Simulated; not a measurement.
Relaxation of a periodic cell of 25 atoms, Si$_{8}$AsO$_{16}$ (host SiO2, host structure P4_12_12, interstitial As), to a largest force component of 0.03 eV/Å in at most 60 steps.

All numbers below come from an electronic-structure code, DFT r2SCAN, scalar-relativistic, plane waves, PAW. Settings: PAW set soft_1, cutoff 500 eV, k mesh 2x2x2, gaussian smearing 0.05 eV, spin collinear.

```xyz
25
Lattice="-4.7460 -4.7460 0.0000 4.7460 -4.7460 0.0000 0.0000 0.0000 6.4450" Properties=species:S:1:pos:R:3:forces:R:3
Si 1.536 -3.210 0.000 1.03 1.21 0.05
Si 0.837 -0.837 1.611 -1.66 0.65 1.67
Si -1.536 -6.282 3.223 -1.20 -0.31 -0.31
Si 3.909 -3.909 4.834 -0.62 -3.72 0.21
O 1.110 -4.012 1.284 -0.60 -1.03 1.21
O -3.107 -6.009 2.895 1.80 -1.66 1.05
O -1.110 -5.480 4.506 0.49 1.24 1.62
O 3.107 -3.483 6.118 -0.76 0.66 1.27
O -1.263 -7.853 3.550 -5.23 0.97 0.11
O -0.734 -5.856 1.939 0.36 1.67 -2.04
O 1.263 -1.639 0.327 0.61 -0.85 -1.43
O 0.734 -3.636 5.161 -1.03 -0.62 -1.25
Si -3.210 -3.210 0.000 2.13 1.97 0.17
Si 0.837 -5.583 1.611 -1.73 1.44 -0.01
Si -1.536 -1.536 3.223 -0.22 -0.40 0.11
Si -0.837 -3.909 4.834 1.35 -1.32 -0.26
O -3.636 -4.012 1.284 0.25 -1.11 -1.88
O 1.639 -6.009 2.895 4.28 4.36 0.29
O 3.636 -5.480 4.506 0.13 0.74 1.83
O -1.639 -3.483 6.118 -1.42 0.64 1.42
O -1.263 -3.107 3.550 0.52 1.12 -1.31
O -0.734 -1.110 1.939 0.83 0.17 -1.78
O 1.263 -6.385 0.327 0.69 -1.37 -1.58
O 0.734 -8.382 5.161 -1.45 -0.44 2.57
As -3.973 -3.163 3.212 1.46 -4.01 -1.73
```

Task: Where does it end, and by what steps?

Result: The forces met the threshold. Limits of this set-up: a small cell, in which the defect meets its images, a typed lattice constant that wasn't relaxed here. After 22 steps the energy has fallen by 5.537 eV; O5 moved furthest, 0.71 Å. Parted: O9–As25 (2.06 → 2.65 Å), O18–As25 (2.11 → 3.03 Å).

| step | energy less start (eV) | largest force component (eV/Å) | accepted |
| --- | --- | --- | --- |
| 0 | 0.0000 | 5.234 | yes |
| 1 | -2.5176 | 3.359 | yes |
| 2 | -4.1734 | 1.779 | yes |
| 3 | -5.0168 | 1.016 | yes |
| 4 | -5.2646 | 0.421 | yes |
| 5 | -5.1236 | 1.250 | no |
| 6 | -5.3374 | 0.304 | yes |
| 7 | -5.3568 | 0.272 | yes |
| 8 | -5.4073 | 0.364 | yes |
| 9 | -5.4280 | 0.290 | yes |
| 10 | -5.4538 | 0.354 | yes |
| 11 | -5.4782 | 0.219 | yes |
| 12 | -5.5023 | 0.216 | yes |
| 13 | -5.5170 | 0.318 | yes |
| 14 | -5.5235 | 0.229 | yes |
| 15 | -5.5294 | 0.135 | yes |
| 16 | -5.5326 | 0.087 | yes |
| 17 | -5.5334 | 0.103 | yes |
| 18 | -5.5356 | 0.062 | yes |
| 19 | -5.5352 | 0.067 | no |
| 20 | -5.5363 | 0.032 | yes |
| 21 | -5.5363 | 0.048 | yes |
| 22 | -5.5369 | 0.011 | yes |

```xyz
25
Lattice="-4.7460 -4.7460 0.0000 4.7460 -4.7460 0.0000 0.0000 0.0000 6.4450" Properties=species:S:1:pos:R:3
Si 1.231 -3.143 0.010
Si 0.926 -0.790 1.742
Si -1.498 -6.490 3.187
Si 3.667 -4.033 5.259
O 0.433 -4.065 1.070
O -3.022 -6.552 2.712
O -1.015 -5.312 4.169
O 2.788 -3.606 6.517
O -1.371 -7.857 3.989
O -0.612 -6.345 1.846
O 1.060 -1.579 0.292
O 0.752 -3.522 4.960
Si -3.034 -3.179 0.032
Si 0.762 -5.557 1.550
Si -1.527 -1.253 3.166
Si -0.760 -3.757 4.471
O -3.009 -4.114 1.366
O 1.730 -5.481 2.830
O 3.515 -5.524 4.693
O -1.650 -3.360 5.749
O -1.041 -2.812 3.188
O -0.682 -0.689 1.906
O 1.493 -6.382 0.366
O 0.480 -8.521 5.618
As -3.588 -3.654 3.418
```

Whether the end is a true minimum wasn't checked by a vibrational analysis.

The run took 9.9 min on 4 threads of Arm Neoverse V2, on a shared host, peak memory 1.7 GiB.
